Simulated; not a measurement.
# GaH₂ (doublet): one geometry, many settings

Aim: run GaH₂ (doublet) at one geometry under a spread of methods and options, and see what each costs and gives.

Program: an electronic-structure code, Gaussian basis. Level of theory: the settings change from run to run. These are calculated values, not measurements.

24 further runs of the same task are left out: 4 for a known fault of the program, 9 that didn't finish, 11 set aside as unsound or not needed.

## 1. The system

The geometry is a PBE0/def2-TZVP stationary point (not a proven minimum) of the parent state, kept for this charge and spin. No spin-orbit coupling is included. The filled d shell of Ga may be among the frozen orbitals whatever the setting's name suggests; the logs give the count.

3 atoms, charge 0, spin multiplicity 2.

Atoms are counted from 1 here; the program's logs count them from 0.

Bond lengths: Ga1–H2 1.768 Å, Ga1–H3 1.768 Å. Angles: H2–Ga1–H3 71.9°.

## 2. BCCD on UHF/def2-SVPD

in.yaml

```yaml
crystal:
  periodic: [false, false, false]
  atoms:
    - {symbol: Ga, position_ang: [0.000000, 0.000000, -0.040218]}
    - {symbol: H, position_ang: [0.000000, 1.038252, 1.391008]}
    - {symbol: H, position_ang: [0.000000, -1.038252, 1.391008]}
basis:
  gaussian: {orbitals: def2-SVPD}
magnetization: {spin_polarized: true, initial_magnetization: 1}
correlation: {method: bccd, electrons: valence}
accuracy: high
```

Command:

```
dft run in.yaml --threads 1 --pin off --events-out ev --progress --plain --max-ram 2393MiB
```

Log, shortened:

```text
Functional definition: HF
  name "HF"
  cite "Fock, Z. Phys. 61, 126 (1930) doi:10.1007/BF01340294"
  parent pbe
[...]
1001 factors; integrals over basis functions are off by at most 4.2e-9 eV
[...]
mean field -52356.34086681 eV, -1924.0600384529 hartree, gradient 1.7e-8 eV, S^2 0.777044; 9 other end points of the search recorded, 0 dependent functions left out
determinant -52356.34086681 eV, -1924.0600384529 hartree, with singles and doubles -52362.26368072 eV, -1924.2776978492 hartree
determinant -52355.35804689 eV, -1924.0239204868 hartree, with singles and doubles -52361.41166891 eV, -1924.2463869929 hartree
determinant -52353.89596558 eV, -1923.9701899897 hartree, with singles and doubles -52359.40210147 eV, -1924.1725367517 hartree
determinant -52353.89485976 eV, -1923.9701493516 hartree, with singles and doubles -52359.36993867 eV, -1924.1713547906 hartree
determinant -52353.17352998 eV, -1923.9436409712 hartree, with singles and doubles -52359.35406714 eV, -1924.1707715226 hartree
determinant -52352.86992112 eV, -1923.9324835513 hartree, with singles and doubles -52359.21018950 eV, -1924.1654841166 hartree
9 core orbitals not correlated: weight in the atoms' cores, before any rotation towards them, 1.000 or more for the frozen orbitals, at most 0.000 for the correlated occupied ones
reference -52356.34086681 eV, -1924.0600384529 hartree; 8, 7 occupied and 37, 38 virtual orbitals, 1001 factors
second order -5.65883351 eV of doubles, -0.00000000 eV of singles
cycle   1  -5.87722116 eV  change   -4.6e-2 eV  update   2.0e-2
[...]
cycle  22  -5.87795351 eV  change   -1.1e-9 eV  update  9.3e-10
Total energy: -52362.21882033 eV, -1924.2760492603 hartree
```

Run time: 8 s. Hardware: 1 thread of Intel Xeon 6975P-C, shared host; peak memory 0.26 GiB.

From the report: ⟨S²⟩ of the determinant 0.777 (pure doublet: 0.75); correlation -5.8780 eV; largest double amplitude 0.05.

## 3. CCSDT on ROHF/def2-SVPD

in.yaml, as its differences from that of step 2:

```diff
@@ -8,4 +8,3 @@
   gaussian: {orbitals: def2-SVPD}
-magnetization: {spin_polarized: true, initial_magnetization: 1}
-correlation: {method: bccd, electrons: valence}
-accuracy: high
+magnetization: {spin_polarized: false, initial_magnetization: 1}
+correlation: {method: ccsdt, electrons: outside_noble_gas}
```

The command is unchanged.

Log, shortened:

```text
Functional definition: HF
  name "HF"
  cite "Fock, Z. Phys. 61, 126 (1930) doi:10.1007/BF01340294"
  parent pbe
[...]
885 factors; integrals over basis functions are off by at most 1.8e-7 eV
[...]
mean field -52356.26015967 eV, -1924.0570725200 hartree, gradient 1.6e-6 eV, S^2 0.750000; 5 other end points of the search recorded, 0 dependent functions left out
[...]
determinant -52356.26015967 eV, -1924.0570725200 hartree, with singles and doubles -52358.65383607 eV, -1924.1450385052 hartree
determinant -52355.06837502 eV, -1924.0132752420 hartree, with singles and doubles -52357.77743924 eV, -1924.1128315158 hartree
determinant -52352.77956880 eV, -1923.9291631647 hartree, with singles and doubles -52355.79208673 eV, -1924.0398711569 hartree
14 core orbitals not correlated: weight in the atoms' cores, before any rotation towards them, 0.999 or more for the frozen orbitals, at most 0.000 for the correlated occupied ones
reference -52356.26015967 eV, -1924.0570725200 hartree; 3, 2 occupied and 37, 38 virtual orbitals, 885 factors
second order -1.73190049 eV of doubles, -0.02735494 eV of singles
cycle   1  -2.15566232 eV  change   -4.0e-1 eV  update   6.5e-2
[...]
cycle  15  -2.45400475 eV  change   -1.3e-7 eV  update   4.0e-7
Total energy: -52358.71416441 eV, -1924.1472555310 hartree
```

Wall time 6 s (1 thread of Intel Xeon 6975P-C, shared host).

From the report: correlation -2.4540 eV; T1 0.033; largest double amplitude 0.05.

## 4. CCSDT(Q) on UHF/6-31G

in.yaml

```yaml
crystal:
  periodic: [false, false, false]
  atoms:
    - {symbol: Ga, position_ang: [0.000000, 0.000000, -0.040218]}
    - {symbol: H, position_ang: [0.000000, 1.038252, 1.391008]}
    - {symbol: H, position_ang: [0.000000, -1.038252, 1.391008]}
basis:
  gaussian: {orbitals: 6-31G, fitting: {mean_field: def2-universal-jkfit}}
magnetization: {spin_polarized: true, initial_magnetization: 1}
correlation: {method: ccsdt_q, electrons: outside_noble_gas, diis_vectors: 2}
```

The command is unchanged.

Log:

```text
Functional definition: HF
  name "HF"
  cite "Fock, Z. Phys. 61, 126 (1930) doi:10.1007/BF01340294"
  parent pbe
  exchange = exact_x
  correlation = 0
302 factors; integrals over basis functions are off by at most 1.2e-1 eV
mean field evaluation 1: about -52353.2654 eV, gradient 6.6e0 eV
mean field evaluation 2: about -52353.8760 eV, gradient 2.6e0 eV
mean field evaluation 4: about -52353.9758 eV, gradient 4.1e-1 eV
mean field evaluation 8: about -52353.2654 eV, gradient 6.6e0 eV
mean field evaluation 16: about -52353.9757 eV, gradient 2.0e-1 eV
mean field evaluation 32: about -52352.8868 eV, gradient 4.3e-1 eV
mean field evaluation 64: about -52350.8754 eV, gradient 7.4e-4 eV
mean field evaluation 96: about -52350.8750 eV, gradient 7.4e-2 eV
mean field -52353.98093551 eV, -1923.9733125770 hartree, gradient 1.6e-6 eV, S^2 0.767055; 7 other end points of the search recorded, 0 dependent functions left out
determinant -52353.98093551 eV, -1923.9733125770 hartree, with singles and doubles -52355.46795712 eV, -1924.0279596134 hartree
determinant -52352.89009529 eV, -1923.9332249383 hartree, with singles and doubles -52354.49864953 eV, -1923.9923382165 hartree
determinant -52351.50823819 eV, -1923.8824426267 hartree, with singles and doubles -52352.73222993 eV, -1923.9274234935 hartree
determinant -52351.46888667 eV, -1923.8809964850 hartree, with singles and doubles -52352.73725825 eV, -1923.9276082810 hartree
determinant -52350.87539396 eV, -1923.8591860302 hartree, with singles and doubles -52352.75919791 eV, -1923.9284145484 hartree
14 core orbitals not correlated: weight in the atoms' cores, before any rotation towards them, 0.997 or more for the frozen orbitals, at most 0.001 for the correlated occupied ones
reference -52353.98093551 eV, -1923.9733125770 hartree; 3, 2 occupied and 16, 17 virtual orbitals, 302 factors
second order -0.96047564 eV of doubles, -0.00000000 eV of singles
cycle   1  -1.26090974 eV  change   -3.0e-1 eV  update   6.3e-2
cycle   2  -1.51217207 eV  change   -2.5e-1 eV  update   3.4e-2
cycle   3  -1.52493106 eV  change   -1.3e-2 eV  update   8.9e-3
cycle   4  -1.52925119 eV  change   -4.3e-3 eV  update   3.0e-3
cycle   5  -1.53022616 eV  change   -9.7e-4 eV  update   1.6e-3
cycle   6  -1.53003700 eV  change    1.9e-4 eV  update   7.3e-4
cycle   7  -1.52988503 eV  change    1.5e-4 eV  update   3.4e-4
cycle   8  -1.52997682 eV  change   -9.2e-5 eV  update   1.4e-4
cycle   9  -1.53004967 eV  change   -7.3e-5 eV  update   5.6e-5
cycle  10  -1.53009394 eV  change   -4.4e-5 eV  update   2.4e-5
cycle  11  -1.53011131 eV  change   -1.7e-5 eV  update   1.1e-5
cycle  12  -1.53011709 eV  change   -5.8e-6 eV  update   4.9e-6
cycle  13  -1.53011788 eV  change   -7.9e-7 eV  update   2.6e-6
cycle  14  -1.53011746 eV  change    4.2e-7 eV  update   1.4e-6
cycle  15  -1.53011682 eV  change    6.4e-7 eV  update   7.5e-7
cycle  16  -1.53011645 eV  change    3.7e-7 eV  update   4.2e-7
perturbative correction 0.00013625 eV, 0.0000050071 hartree
Total energy: -52355.51091570 eV, -1924.0295383122 hartree
```

Wall time 2 s (1 thread of Intel Xeon 6975P-C, shared host).

From the report: ⟨S²⟩ of the determinant 0.767 (pure doublet: 0.75); correlation -1.5300 eV; T1 0.023; largest double amplitude 0.07.

## 5. NEVPT4(SD)(3,4)/6-31G

in.yaml

```yaml
crystal:
  periodic: [false, false, false]
  atoms:
    - {symbol: Ga, position_ang: [0.000000, 0.000000, -0.040218]}
    - {symbol: H, position_ang: [0.000000, 1.038252, 1.391008]}
    - {symbol: H, position_ang: [0.000000, -1.038252, 1.391008]}
basis:
  gaussian: {orbitals: 6-31G}
magnetization: {spin_polarized: false, initial_magnetization: 1}
correlation: {method: fic_nevpt4_sd, electrons: outside_noble_gas, active_space: {window: {electrons: 3, orbitals: 4}}}
```

Launched as before.

Log, shortened:

```text
Functional definition: HF
  name "HF"
  cite "Fock, Z. Phys. 61, 126 (1930) doi:10.1007/BF01340294"
  parent pbe
[...]
317 factors; integrals over basis functions are off by at most 3.5e-4 eV
[...]
mean field -52353.93264682 eV, -1923.9715380005 hartree, gradient 2.2e-6 eV, S^2 0.750000; 4 other end points of the search recorded, 0 dependent functions left out
reference -52353.93264682 eV, -1923.9715380005 hartree; 17, 16 occupied and 16, 17 virtual orbitals, 317 factors
state -52354.56211336 eV, -1923.9946704692 hartree
state -52354.56211336 eV, -1923.9946704692 hartree; corrected -52355.40500749 eV, -1924.0256462573 hartree
state -52354.55503646 eV, -1923.9944103980 hartree
state -52354.55503646 eV, -1923.9944103980 hartree; corrected -52355.40086623 eV, -1924.0254940685 hartree
state -52354.56211336 eV, -1923.9946704692 hartree; corrected -52355.40500749 eV, -1924.0256462573 hartree
Total energy: -52355.40500749 eV, -1924.0256462573 hartree
```

Run time: 1.2 s. Hardware: 1 thread of Intel Xeon 6975P-C, shared host.

From the report: 24 determinants; active occupations 1.94, 1.01, 0.04, 0.01.

## 6. CISD/aug-cc-pVTZ

in.yaml

```yaml
crystal:
  periodic: [false, false, false]
  atoms:
    - {symbol: Ga, position_ang: [0.000000, 0.000000, -0.040218]}
    - {symbol: H, position_ang: [0.000000, 1.038252, 1.391008]}
    - {symbol: H, position_ang: [0.000000, -1.038252, 1.391008]}
basis:
  gaussian: {orbitals: aug-cc-pVTZ}
magnetization: {spin_polarized: false, initial_magnetization: 1}
correlation: {active_space: {ras: {orbitals: [2, 1, 88], electrons: 5, max_holes: 2, max_particles: 2}, fixed_orbitals: true}}
```

Launched as before.

Log:

```text
Functional definition: HF
  name "HF"
  cite "Fock, Z. Phys. 61, 126 (1930) doi:10.1007/BF01340294"
  parent pbe
  exchange = exact_x
  correlation = 0
627 factors; integrals over basis functions are off by at most 8.7e-4 eV
mean field evaluation 1: about -52363.2124 eV, gradient 9.6e0 eV
mean field evaluation 2: about -52363.2133 eV, gradient 9.6e0 eV
mean field evaluation 4: about -52364.0313 eV, gradient 1.7e0 eV
mean field evaluation 8: about -52364.0807 eV, gradient 6.2e-4 eV
mean field evaluation 16: about -52362.9102 eV, gradient 5.5e-6 eV
mean field evaluation 32: about -52363.8688 eV, gradient 2.3e0 eV
mean field -52364.08074504 eV, -1924.3444737316 hartree, gradient 3.2e-6 eV, S^2 0.750000; 4 other end points of the search recorded, 0 dependent functions left out
reference -52364.08074504 eV, -1924.3444737316 hartree; 17, 16 occupied and 88, 89 virtual orbitals, 627 factors
state -52366.63381792 eV, -1924.4382974292 hartree
Total energy: -52366.63381792 eV, -1924.4382974292 hartree
```

It took 6.5 s on 1 thread of Intel Xeon 6975P-C, shared host; peak memory 0.35 GiB.

From the report: 23,598 determinants.

## 7. All runs side by side

Where basis and cores are those of an earlier UCCSDT(Q)/aug-cc-pVTZ run (-52366.8097 eV), and the state is the same kind, the miss against it is given.

```
                  level         correlated  functions  energy (eV)  from UCCSDT(Q) (meV)   time
  BCCD on UHF/def2-SVPD            valence         54  -52362.2188                          8 s
CCSDT on ROHF/def2-SVPD  outside noble gas         54  -52358.7142                          6 s
  CCSDT(Q) on UHF/6-31G  outside noble gas         33  -52355.5109                          2 s
  NEVPT4(SD)(3,4)/6-31G  outside noble gas         33  -52355.4050                        1.2 s
       CISD/aug-cc-pVTZ  outside noble gas        105  -52366.6338                 175.9  6.5 s
```

## 8. Summary of results

| quantity | value |
| --- | --- |
| runs | 5 |
| quickest | NEVPT4(SD)(3,4)/6-31G, 1.2 s |
| slowest | BCCD on UHF/def2-SVPD, 8 s |

In words: Total energies in different bases, with other cores or another treatment of relativity can't be set against each other. BCCD on UHF/def2-SVPD took 6 times as long as NEVPT4(SD)(3,4)/6-31G; the jobs differ in more than the method.
